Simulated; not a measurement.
# Cu3W2: what a guessed cell relaxes into, part 2 of 3

The task: take a trial cell of Cu3W2 to zero force and stress.

DFT PBE, scalar-relativistic, plane waves, PAW. Earlier steps stand in the parts before.

**4. Full relaxation**

The end of the coarse run is made exact in the group found at a tolerance of 0.06 Å and reduced to its primitive cell.

Contents of input.yaml:

```yaml
crystal:
  lattice:
    - [3.2264966421, 0.0, 0.0]
    - [0.0, 3.2264966421, 0.0]
    - [0.0, 0.0, 7.6002586458]
  atoms:
    - { symbol: Cu, position: [0.0, 0.0, 0.0] }
    - { symbol: Cu, position: [0.5, 0.0, 0.771265671] }
    - { symbol: Cu, position: [0.0, 0.5, 0.228734329] }
    - { symbol: W, position: [0.5, 0.0, 0.4114222901] }
    - { symbol: W, position: [0.0, 0.5, 0.5885777099] }
basis:
  ecutwfc: 420
kpoints:
  mp_grid: { grid: [12, 12, 6] }
hamiltonian:
  xc: pbe
scf:
  occupations: { method: gaussian, width: 0.1 }
output:
  forces: true
  stress: true
  eigenvalues: true
relax:
  adjacent_minimum: "off"
  f_tol: 0.01
  max_steps: 80
  cell: { stress_tol: 0.05 }
```

On the command line:

```bash
dft run input.yaml --threads 1 --pin off --max-ram 2560MiB --backend cpu --events-out ev --progress --plain --runs-dir out
```

What it wrote:

```text
Warning: RAYON_NUM_THREADS=1 ignored (pool sized by the plan → 1); use --threads N
Engine: dft, x86_64-unknown-linux-gnu
Pseudopotentials: kind: paw
Pseudopotential: Cu, paw, valence charge 19, recommended cutoff 420 eV (normal), Cu.paw
Pseudopotential: W, paw, valence charge 14, recommended cutoff 420 eV (normal), W.paw
Functional definition: PBE
  parameter kappa = 0.804
  parameter beta = 0.06672455060314922
  exchange = pbe_x(kappa = kappa, mu = beta*pi^2/3)
  correlation = pbe_c(beta = beta)
Crystal: 5 atoms, lattice volume = 79.121 Å³
Basis set: ecut = 420 eV, 1561 PW (Γ), exchange–correlation on 48×48×108 points (8 copies of the dense FFT grid, shifted against one another)
Bands: 51, of which v1, the nominal top of the filled ones, is band 43 counted from 1 (42 counted from 0)
Symmetry: 8 space group operations
Space group: P-4m2 (ITA 115), of the structure as read, at distance tolerance 4.3e-5 Å
k-points: 112 of 864 (time reversal used)
Non-local potential: Cu, projectors of the file, l = 0: 3, l = 1: 2, l = 2: 3, l = 3: 1
Non-local potential: W, projectors of the file, l = 0: 3, l = 1: 2, l = 2: 2, l = 3: 1
PAW form: soft (Blöchl's): semilocal exchange-correlation on the pseudo side does not see the compensation charge
PAW one-centre angular grid: Cu, 590 points (default); XC on 64 Gauss nodes
PAW one-centre angular grid: W, 590 points (default); XC on 64 Gauss nodes
Initial density: superposition of atomic densities (neutral atoms: chi_scale 0, normalization atom), corrected by the library's trained network
Initial wavefunctions: pseudopotential atomic-orbital guess
Functional: x = pbe(κ = 0.804, μ = 0.2195149727645171), c = pbe(β = 0.06672455060314922)
SCF iter   1: F=—  HF=-40641.954994 eV  |F-HF|=—  |Δ(HF+E_count)|=         —  Δρ=6.99e-3  dr2=5.50e-2  ethr=1.77e-3  ⟨swp⟩=5.9  Hψ=18218  notcnv=0  defer=1
preconditioner: auto → LDOS  [metal: Δε(μ)=0.013 eV  Ē_g=5.868 eV  σ=0.100 eV  W_gap=0.07  n_scr=30 (ndim 8)  ℏωp=28.0 eV  f_vac=0.011  D(μ)=4.51/eV (n_scr^D=46)  β→1.0]
SCF iter   2: F=—  HF=-40641.950884 eV  |F-HF|=—  |Δ(HF+E_count)|=   4.11e-3  Δρ=3.78e-3  dr2=7.81e-3  ethr=6.47e-5  ⟨swp⟩=2.1  Hψ=9308  notcnv=0  defer=5
SCF iter   3: F=—  HF=-40641.951835 eV  |F-HF|=—  |Δ(HF+E_count)|=   9.51e-4  Δρ=4.29e-3  dr2=1.03e-2  ethr=9.19e-6  ⟨swp⟩=2.0  Hψ=9681  notcnv=0  defer=5
SCF iter   4: F=—  HF=-40641.949930 eV  |F-HF|=—  |Δ(HF+E_count)|=   1.91e-3  Δρ=1.02e-3  dr2=9.50e-4  ethr=9.19e-6  ⟨swp⟩=2.0  Hψ=7806  notcnv=0  defer=5
SCF iter   5: F=—  HF=-40641.949855 eV  |F-HF|=—  |Δ(HF+E_count)|=   7.46e-5  Δρ=3.42e-4  dr2=9.11e-5  ethr=1.12e-6  ⟨swp⟩=1.3  Hψ=5589  notcnv=0  defer=5
SCF iter   6: F=—  HF=-40641.949857 eV  |F-HF|=—  |Δ(HF+E_count)|=   1.26e-6  Δρ=3.30e-4  dr2=5.52e-5  ethr=1.07e-7  ⟨swp⟩=2.0  Hψ=8910  notcnv=0  defer=5
SCF iter   7: F=—  HF=-40641.949847 eV  |F-HF|=—  |Δ(HF+E_count)|=   9.49e-6  Δρ=4.71e-5  dr2=1.19e-6  ethr=6.50e-8  ⟨swp⟩=2.0  Hψ=7390  notcnv=0  defer=5
SCF iter   8: F=—  HF=-40641.949847 eV  |F-HF|=—  |Δ(HF+E_count)|=   1.82e-7  Δρ=1.72e-5  dr2=1.35e-7  ethr=1.39e-9  ⟨swp⟩=2.0  Hψ=7909  notcnv=0  defer=5
SCF iter   9: F=-40641.949847 eV  HF=-40641.949847 eV  |F-HF|=2.57e-8  |Δ(HF+E_count)|=   5.48e-8  Δρ=6.62e-6  dr2=2.80e-8  ethr=1.18e-10  ⟨swp⟩=8.4  Hψ=20452  notcnv=0
SCF 1 converged in 9 iterations: F = -40641.949847 eV  dr2 = 2.80e-8
relax step   1: F+E_penalty+E_count = -40641.94984730 eV  Δ(F+E_penalty+E_count) = +0.000e0 eV  max|allowed force component| = 1.665e-1 eV/Å  Δτ_max = 0.0000 Å  P = -0.146 GPa  Ω = 79.121 Å³  (9 SCF iters, dr2 threshold 1.00e-7 eV, accepted)
Crystal: 5 atoms, lattice volume = 78.846 Å³
Basis set: ecut = 420 eV, 1553 PW (Γ), exchange–correlation on 48×48×108 points (8 copies of the dense FFT grid, shifted against one another)
Initial density: handed on by an earlier stage of this run
Initial wavefunctions: those handed on with the density
iter 1 solved again at ethr=3.10e-6 eV; its pass at ethr=3.10e-3 eV (dr2=2.63e-3 eV) is discarded
SCF iter   1: F=—  HF=-40641.951473 eV  |F-HF|=—  |Δ(HF+E_count)|=         —  Δρ=2.46e-3  dr2=2.54e-3  ethr=3.10e-6  ⟨swp⟩=2.2  Hψ=22277  notcnv=0
preconditioner: auto → LDOS  [metal: Δε(μ)=0.016 eV  Ē_g=5.915 eV  σ=0.100 eV  W_gap=0.09  n_scr=30 (ndim 8)  ℏωp=28.1 eV  f_vac=0.012  D(μ)=4.90/eV (n_scr^D=56)  β→1.0]
SCF iter   2: F=—  HF=-40641.952188 eV  |F-HF|=—  |Δ(HF+E_count)|=   7.15e-4  Δρ=3.31e-3  dr2=4.77e-3  ethr=2.99e-6  ⟨swp⟩=2.0  Hψ=10493  notcnv=0  recentre
SCF iter   3: F=—  HF=-40641.951273 eV  |F-HF|=—  |Δ(HF+E_count)|=   9.15e-4  Δρ=1.40e-3  dr2=9.14e-4  ethr=2.99e-6  ⟨swp⟩=2.0  Hψ=10484  notcnv=0
SCF iter   4: F=—  HF=-40641.951135 eV  |F-HF|=—  |Δ(HF+E_count)|=   1.38e-4  Δρ=2.87e-4  dr2=5.49e-5  ethr=1.08e-6  ⟨swp⟩=2.0  Hψ=7432  notcnv=0
SCF iter   5: F=—  HF=-40641.951133 eV  |F-HF|=—  |Δ(HF+E_count)|=   1.89e-6  Δρ=9.26e-5  dr2=9.41e-6  ethr=6.45e-8  ⟨swp⟩=2.0  Hψ=6468  notcnv=0
SCF iter   6: F=-40641.951133 eV  HF=-40641.951133 eV  |F-HF|=1.35e-7  |Δ(HF+E_count)|=   7.80e-8  Δρ=1.83e-5  dr2=2.43e-7  ethr=5.88e-10  ⟨swp⟩=3.6  Hψ=23555  notcnv=0
SCF 2 converged in 6 iterations: F = -40641.951133 eV  dr2 = 2.43e-7
relax step   2: F+E_penalty+E_count = -40641.95113287 eV  Δ(F+E_penalty+E_count) = -1.286e-3 eV  max|allowed force component| = 1.190e-1 eV/Å  Δτ_max = 0.0121 Å  P = -0.101 GPa  Ω = 78.846 Å³  energy of the carried Pulay correction = +1.287e-4 eV  (6 SCF iters, dr2 threshold 5.00e-7 eV, accepted)
Crystal: 5 atoms, lattice volume = 78.878 Å³
iter 1 solved again at ethr=5.97e-7 eV; its pass at ethr=3.10e-3 eV (dr2=5.08e-4 eV) is discarded
SCF iter   1: F=—  HF=-40641.951971 eV  |F-HF|=—  |Δ(HF+E_count)|=         —  Δρ=6.57e-4  dr2=4.93e-4  ethr=5.97e-7  ⟨swp⟩=2.0  Hψ=20449  notcnv=0
preconditioner: auto → LDOS  [metal: Δε(μ)=0.006 eV  Ē_g=5.918 eV  σ=0.100 eV  W_gap=0.03  n_scr=30 (ndim 8)  ℏωp=28.0 eV  f_vac=0.012  D(μ)=4.73/eV (n_scr^D=54)  β→1.0]
SCF iter   2: F=—  HF=-40641.951982 eV  |F-HF|=—  |Δ(HF+E_count)|=   1.18e-5  Δρ=8.12e-4  dr2=3.11e-4  ethr=5.80e-7  ⟨swp⟩=2.0  Hψ=8126  notcnv=0
SCF iter   3: F=—  HF=-40641.951955 eV  |F-HF|=—  |Δ(HF+E_count)|=   2.79e-5  Δρ=5.00e-4  dr2=1.19e-4  ethr=3.66e-7  ⟨swp⟩=2.0  Hψ=10114  notcnv=0
SCF iter   4: F=—  HF=-40641.951930 eV  |F-HF|=—  |Δ(HF+E_count)|=   2.48e-5  Δρ=1.65e-4  dr2=1.88e-5  ethr=1.40e-7  ⟨swp⟩=2.0  Hψ=7451  notcnv=0
SCF iter   5: F=—  HF=-40641.951926 eV  |F-HF|=—  |Δ(HF+E_count)|=   3.39e-6  Δρ=2.54e-5  dr2=2.06e-6  ethr=2.22e-8  ⟨swp⟩=2.0  Hψ=7772  notcnv=0
SCF iter   6: F=-40641.951926 eV  HF=-40641.951926 eV  |F-HF|=3.32e-7  |Δ(HF+E_count)|=   1.52e-7  Δρ=1.65e-5  dr2=3.49e-7  ethr=5.88e-10  ⟨swp⟩=3.8  Hψ=20218  notcnv=0
SCF 3 converged in 6 iterations: F = -40641.951926 eV  dr2 = 3.49e-7
relax step   3: F+E_penalty+E_count = -40641.95192585 eV  Δ(F+E_penalty+E_count) = -7.930e-4 eV  max|allowed force component| = 2.215e-2 eV/Å  Δτ_max = 0.0046 Å  P = +0.080 GPa  Ω = 78.878 Å³  energy of the carried Pulay correction = +1.137e-4 eV  (6 SCF iters, dr2 threshold 5.00e-7 eV, accepted)
Crystal: 5 atoms, lattice volume = 78.926 Å³
iter 1 solved again at ethr=5.19e-8 eV; its pass at ethr=3.10e-3 eV (dr2=4.41e-5 eV) is discarded
SCF iter   1: F=—  HF=-40641.951958 eV  |F-HF|=—  |Δ(HF+E_count)|=         —  Δρ=1.91e-4  dr2=4.40e-5  ethr=5.19e-8  ⟨swp⟩=2.3  Hψ=20587  notcnv=0
preconditioner: auto → LDOS  [metal: Δε(μ)=0.005 eV  Ē_g=5.919 eV  σ=0.100 eV  W_gap=0.03  n_scr=30 (ndim 8)  ℏωp=28.0 eV  f_vac=0.012  D(μ)=4.73/eV (n_scr^D=54)  β→1.0]
SCF iter   2: F=—  HF=-40641.951966 eV  |F-HF|=—  |Δ(HF+E_count)|=   7.77e-6  Δρ=2.91e-4  dr2=4.07e-5  ethr=5.18e-8  ⟨swp⟩=2.0  Hψ=9320  notcnv=0
SCF iter   3: F=—  HF=-40641.951961 eV  |F-HF|=—  |Δ(HF+E_count)|=   4.64e-6  Δρ=2.07e-4  dr2=1.92e-5  ethr=4.79e-8  ⟨swp⟩=2.0  Hψ=10196  notcnv=0
SCF iter   4: F=—  HF=-40641.951966 eV  |F-HF|=—  |Δ(HF+E_count)|=   4.98e-6  Δρ=5.23e-5  dr2=1.42e-6  ethr=2.26e-8  ⟨swp⟩=2.0  Hψ=7431  notcnv=0
SCF iter   5: F=—  HF=-40641.951966 eV  |F-HF|=—  |Δ(HF+E_count)|=   3.18e-7  Δρ=1.80e-5  dr2=2.28e-7  ethr=1.68e-9  ⟨swp⟩=2.0  Hψ=7935  notcnv=0
SCF iter   6: F=-40641.951966 eV  HF=-40641.951966 eV  |F-HF|=2.07e-8  |Δ(HF+E_count)|=   3.90e-8  Δρ=3.33e-6  dr2=2.16e-8  ethr=3.61e-11  ⟨swp⟩=3.8  Hψ=22883  notcnv=0
SCF 4 converged in 6 iterations: F = -40641.951966 eV  dr2 = 2.16e-8
relax step   4: F+E_penalty+E_count = -40641.95196568 eV  Δ(F+E_penalty+E_count) = -3.983e-5 eV  max|allowed force component| = 9.014e-3 eV/Å  Δτ_max = 0.0016 Å  P = +0.022 GPa  Ω = 78.926 Å³  energy of the carried Pulay correction = +9.136e-5 eV  (6 SCF iters, dr2 threshold 3.07e-8 eV, accepted)
Crystal: 5 atoms, lattice volume = 78.948 Å³
iter 1 solved again at ethr=1.22e-8 eV; its pass at ethr=3.10e-3 eV (dr2=1.04e-5 eV) is discarded
SCF iter   1: F=—  HF=-40641.951971 eV  |F-HF|=—  |Δ(HF+E_count)|=         —  Δρ=1.41e-4  dr2=9.98e-6  ethr=1.22e-8  ⟨swp⟩=3.0  Hψ=22650  notcnv=0
preconditioner: auto → LDOS  [metal: Δε(μ)=0.006 eV  Ē_g=5.917 eV  σ=0.100 eV  W_gap=0.03  n_scr=30 (ndim 8)  ℏωp=28.0 eV  f_vac=0.012  D(μ)=4.74/eV (n_scr^D=54)  β→1.0]
SCF iter   2: F=—  HF=-40641.951979 eV  |F-HF|=—  |Δ(HF+E_count)|=   8.39e-6  Δρ=1.51e-4  dr2=1.16e-5  ethr=1.17e-8  ⟨swp⟩=2.0  Hψ=10218  notcnv=0
SCF iter   3: F=—  HF=-40641.951980 eV  |F-HF|=—  |Δ(HF+E_count)|=   8.78e-7  Δρ=1.15e-4  dr2=6.05e-6  ethr=1.17e-8  ⟨swp⟩=2.0  Hψ=10189  notcnv=0
SCF iter   4: F=—  HF=-40641.951970 eV  |F-HF|=—  |Δ(HF+E_count)|=   9.68e-6  Δρ=2.84e-5  dr2=4.06e-7  ethr=7.12e-9  ⟨swp⟩=2.0  Hψ=7458  notcnv=0
SCF iter   5: F=—  HF=-40641.951970 eV  |F-HF|=—  |Δ(HF+E_count)|=   7.51e-8  Δρ=9.50e-6  dr2=6.12e-8  ethr=4.78e-10  ⟨swp⟩=2.0  Hψ=9110  notcnv=0
SCF iter   6: F=—  HF=-40641.951970 eV  |F-HF|=—  |Δ(HF+E_count)|=   9.89e-9  Δρ=4.11e-6  dr2=2.00e-8  ethr=7.21e-11  ⟨swp⟩=2.0  Hψ=8296  notcnv=0
SCF iter   7: F=-40641.951970 eV  HF=-40641.951970 eV  |F-HF|=3.42e-9  |Δ(HF+E_count)|=   1.82e-9  Δρ=1.64e-6  dr2=3.26e-9  ethr=7.41e-12  ⟨swp⟩=3.0  Hψ=19225  notcnv=0
SCF 5 converged in 7 iterations: F = -40641.951970 eV  dr2 = 3.26e-9
relax step   5: F+E_penalty+E_count = -40641.95197023 eV  Δ(F+E_penalty+E_count) = -4.553e-6 eV  max|allowed force component| = 2.414e-4 eV/Å  Δτ_max = 0.0011 Å  P = +0.003 GPa  Ω = 78.948 Å³  energy of the carried Pulay correction = +8.102e-5 eV  (7 SCF iters, dr2 threshold 6.29e-9 eV, accepted)
Initial wavefunctions: pseudopotential atomic-orbital guess (no wavefunctions were taken with the density)
iter 1 solved again at ethr=1.76e-7 eV; its pass at ethr=3.10e-3 eV (dr2=1.50e-4 eV) is discarded
SCF iter   1: F=—  HF=-40641.951873 eV  |F-HF|=—  |Δ(HF+E_count)|=         —  Δρ=3.74e-5  dr2=3.44e-8  ethr=1.76e-7  ⟨swp⟩=3.7  Hψ=33100  notcnv=0
eigensolver tolerance schedule: the retry pair's looser diagonalisation over-reported the residual by 4343.92 of it (diagonalisation noise at 0.33 of the residual, at the tolerance the schedule requests for it); recorded, not acted on — ethr = c·dr2/N_el stays at c = 1.0e-1
SCF iter   2: F=—  HF=-40641.951883 eV  |F-HF|=—  |Δ(HF+E_count)|=   1.03e-5  Δρ=1.03e-5  dr2=7.19e-8  ethr=4.05e-11  ⟨swp⟩=3.6  Hψ=13785  notcnv=0
SCF iter   3: F=—  HF=-40641.951883 eV  |F-HF|=—  |Δ(HF+E_count)|=   2.31e-9  Δρ=8.42e-6  dr2=3.35e-8  ethr=4.05e-11  ⟨swp⟩=2.0  Hψ=10468  notcnv=0
SCF iter   4: F=—  HF=-40641.951883 eV  |F-HF|=—  |Δ(HF+E_count)|=   8.20e-9  Δρ=1.61e-6  dr2=2.14e-9  ethr=3.94e-11  ⟨swp⟩=2.0  Hψ=7887  notcnv=0
SCF iter   5: F=—  HF=-40641.951883 eV  |F-HF|=—  |Δ(HF+E_count)|=  6.48e-10  Δρ=2.01e-6  dr2=2.33e-9  ethr=2.51e-12  ⟨swp⟩=2.0  Hψ=8921  notcnv=0
SCF iter   6: F=—  HF=-40641.951883 eV  |F-HF|=—  |Δ(HF+E_count)|=  1.67e-10  Δρ=1.05e-6  dr2=7.94e-10  ethr=2.51e-12  ⟨swp⟩=1.0  Hψ=5712  notcnv=0
SCF iter   7: F=—  HF=-40641.951883 eV  |F-HF|=—  |Δ(HF+E_count)|=  1.16e-10  Δρ=3.11e-7  dr2=6.62e-11  ethr=1.00e-12  ⟨swp⟩=1.2  Hψ=5829  notcnv=0
SCF iter   8: F=-40641.951883 eV  HF=-40641.951883 eV  |F-HF|=1.46e-11  |Δ(HF+E_count)|=    0.00e0  Δρ=3.61e-8  dr2=8.29e-13  ethr=1.00e-12  ⟨swp⟩=4.2  Hψ=18174  notcnv=0
SCF 6 converged in 8 iterations: F = -40641.951883 eV  dr2 = 8.29e-13
relax step   6: F+E_penalty+E_count = -40641.95188284 eV  Δ(F+E_penalty+E_count) = +8.739e-5 eV  max|allowed force component| = 2.503e-4 eV/Å  Δτ_max = 0.0000 Å  P = +0.004 GPa  Ω = 78.948 Å³  stress off target by 7.77e-3 GPa  SCF on the basis re-selected at this cell (its energy is not comparable with the rows above)  (8 SCF iters)
basis re-selected at this cell: Δ(F+E_penalty+E_count) = +8.739e-5 eV, ΔP = +0.001 GPa vs the last step (what re-selecting the basis moved, of the pressure what is left beyond the Pulay correction that the steps carried, after the strain that the cell walked since its last selection, with what the two solves' SCF thresholds leave and, on support functions, any second-order correction that the steps lacked; it is no measure of the basis error at this ecutwfc). This SCF's stress stands 7.77e-3 GPa from its target on what of the cell is left free (relax.cell.stress_tol is 5.00e-2 GPa) and its largest allowed force component is 2.50e-4 eV/Å (relax.f_tol is 1.00e-2 eV/Å): within both
SCF converged after 8 iterations
Free energy (F): -40641.951883 eV
Harris-Foulkes:  -40641.951883 eV  (|F-HF|=1.46e-11)
Internal energy: -40641.928184 eV  (E = F + TS)
E sigma→0 (E₀):  -40641.940033 eV
Entropy (-TS):   -0.023699 eV (-4.740 meV/atom)
Fermi energy:    15.852756 eV
--- Per-component energies (eV) ---
  E_band       = -1464.748537
  E_kinetic    = 1796.378608
  E_local      = -15671.574536  (includes V_loc(G=0)·N_el)
  E_nonlocal   = 1170.223196
  E_hartree    = 6831.154915
  E_xc         = -799.264436
  E_vxc        = -819.870802  (∫ρ·V_xc dr)
  E_paw        = -22111.981960  (= ΣΔE_a)
  E_vpaw       = -1602.215609  (= ΣTr[D̂ρ^β])
  E_aug_tail   = 0.000670  (compensation charges beyond the density's cutoff)
  E_ewald      = -11856.864640
  E_smearing   = -0.023699  (= −TS)
  E_closure    = 0.000000  (closes the sum)
  Σ components = -40641.951883   (vs F -40641.951883, Δ=0.00e0)
--- Forces (eV/Å), atoms counted from 1 ---
  atom   1  Cu     0.00000000     0.00000000     0.00000000
  atom   2  Cu     0.00000000     0.00000000     0.00016940
  atom   3  Cu     0.00000000     0.00000000    -0.00016940
  atom   4  W     -0.00000000     0.00000000    -0.00025032
  atom   5  W     -0.00000000     0.00000000     0.00025032
  max |Σ_I F_I| component: 2.41e-16 eV/Å
--- Stress (GPa, compression-positive) ---
        0.002599      -0.000000      -0.000000
       -0.000000       0.002599       0.000000
       -0.000000       0.000000       0.007767
  P = ⅓ Tr σ = 0.0043 GPa (0.043 kbar)
--- Band table (eV; the first three rows and the last of 112) ---
  k-point 0: bands = ["-96.8667", "-96.8666", "-96.2544", "-57.9302", "-57.7563", "-54.2543", "-54.2505", "-54.2294", "-54.2294", "-54.2163", "-54.2163", "-53.6901", "-53.6028", "-53.6028", "-22.3920", "-22.3421", "-22.3421", "-21.9826", "-21.6578", "-21.6578", "7.2450", "10.1023", "10.6991", "10.9336", "11.4408", "12.2666", "12.2859", "12.4638", "12.4638", "12.8837", "13.0367", "13.0367", "13.1071", "13.1123", "13.1302", "14.0176", "14.0310", "14.0310", "14.1438", "14.7955", "15.5223", "15.5223", "15.7203", "16.9563", "17.5544", "17.5544", "17.7225", "20.1555", "21.7770", "22.4334", "22.6342"]
  k-point 1: bands = ["-96.8667", "-96.8666", "-96.2544", "-57.9302", "-57.7563", "-54.2542", "-54.2506", "-54.2294", "-54.2294", "-54.2163", "-54.2163", "-53.6901", "-53.6028", "-53.6028", "-22.3919", "-22.3421", "-22.3421", "-21.9826", "-21.6578", "-21.6578", "7.2974", "9.7247", "10.8086", "11.0860", "11.5854", "12.1347", "12.3894", "12.4671", "12.4671", "12.8954", "13.0078", "13.0206", "13.0206", "13.0958", "13.2689", "14.0236", "14.0524", "14.0524", "14.1328", "14.7669", "15.5342", "15.5342", "15.7190", "16.9561", "17.4994", "17.4994", "17.7754", "20.1556", "20.8797", "22.8341", "22.8341"]
  k-point 2: bands = ["-96.8667", "-96.8666", "-96.2544", "-57.9302", "-57.7563", "-54.2540", "-54.2508", "-54.2294", "-54.2294", "-54.2163", "-54.2163", "-53.6901", "-53.6028", "-53.6028", "-22.3919", "-22.3421", "-22.3421", "-21.9826", "-21.6578", "-21.6578", "7.4215", "9.2482", "10.8534", "11.2015", "11.9190", "12.0534", "12.4123", "12.4740", "12.4740", "12.9269", "12.9896", "12.9896", "13.0064", "13.0552", "13.3835", "14.0353", "14.0936", "14.0936", "14.1222", "14.6915", "15.5602", "15.5602", "15.7164", "16.9558", "17.3902", "17.3902", "17.9237", "19.9452", "20.1556", "23.3712", "23.3712"]
  k-point 111: bands = ["-96.8664", "-96.8664", "-96.2544", "-57.8292", "-57.8292", "-54.2523", "-54.2523", "-54.2354", "-54.2311", "-54.2189", "-54.2189", "-53.6888", "-53.6046", "-53.6046", "-22.6533", "-22.6292", "-22.1556", "-22.1556", "-21.7083", "-21.6845", "10.8055", "10.8055", "12.1850", "12.2401", "12.3620", "12.3620", "12.5629", "12.7679", "12.8652", "13.0860", "13.0860", "13.1397", "13.3634", "13.4903", "13.4933", "13.4933", "13.8357", "13.8357", "14.1614", "14.9624", "15.3462", "16.3565", "17.0178", "17.0392", "17.0392", "18.4779", "18.4779", "19.1398", "19.1398", "19.9575", "22.0828"]
--- Relaxed structure (5 steps of the walk, 5 accepted, 1 SCFs on fresh bases) ---
  F+E_penalty+E_count = -40641.95188284 eV   max|allowed force component| = 2.503e-4 eV/Å   (the final SCF, on the basis selected at the relaxed cell)
  cell:  # Å, volume = 78.9479 Å³
    - [3.2200333944441355, -1.8093313731586268e-35, 0.0]
    - [-1.8093313731586268e-35, 3.2200333944441355, 0.0]
    - [0.0, 0.0, 7.614122353318002]
  atoms:
    - { symbol: Cu, position: [6.4317113738776044e-34, 0.0, -3.994293121375568e-20] }
    - { symbol: Cu, position: [0.49999999999999994, 3.3409558876152446e-52, 0.7704405839690495] }
    - { symbol: Cu, position: [4.044069100512369e-34, 0.49999999999999994, 0.22955941603095048] }
    - { symbol: W, position: [0.49999999999999994, 3.3409558876152446e-52, 0.4104879440443959] }
    - { symbol: W, position: [-5.506499992948575e-34, 0.49999999999999994, 0.5895120559556044] }
```

It took 6.9 min on 1 thread of Intel Xeon at 2.50GHz (Skylake/Cascade Lake), shared host; peak memory 0.61 GiB.

Step by step:

| step | energy from step 1 (eV/cell) | largest force component (eV/Å) | pressure (GPa) | volume (Å³) |
| --- | --- | --- | --- | --- |
| 1 | 0.0000 | 0.1665 | -0.15 | 79.12 |
| 2 | -0.0013 | 0.1190 | -0.10 | 78.85 |
| 3 | -0.0021 | 0.0221 | 0.08 | 78.88 |
| 4 | -0.0021 | 0.0090 | 0.02 | 78.93 |
| 5 | -0.0021 | 0.0002 | 0.00 | 78.95 |
| 6 | -0.0020 | 0.0003 | 0.00 | 78.95 |

Step 1 is the start. Step 6 repeats the geometry before it on a plane-wave basis chosen anew for that cell, so its energy need not be comparable with the rows above.

|  | before | after | change |
| --- | --- | --- | --- |
| a (Å) | 3.226 | 3.220 | -0.2 % |
| b (Å) | 3.226 | 3.220 | -0.2 % |
| c (Å) | 7.600 | 7.614 | +0.2 % |
| volume (Å³/atom) | 15.82 | 15.79 | -0.2 % |
| shortest distance (Å) | 2.372 | 2.376 | +0.2 % |
| space group (0.01 Å) | P-4m2 | P-4m2 | same |

Forces and stress were held to the start's 8 operations: a distortion of lower symmetry was not tested.

(Continued in part 3 of 3.)
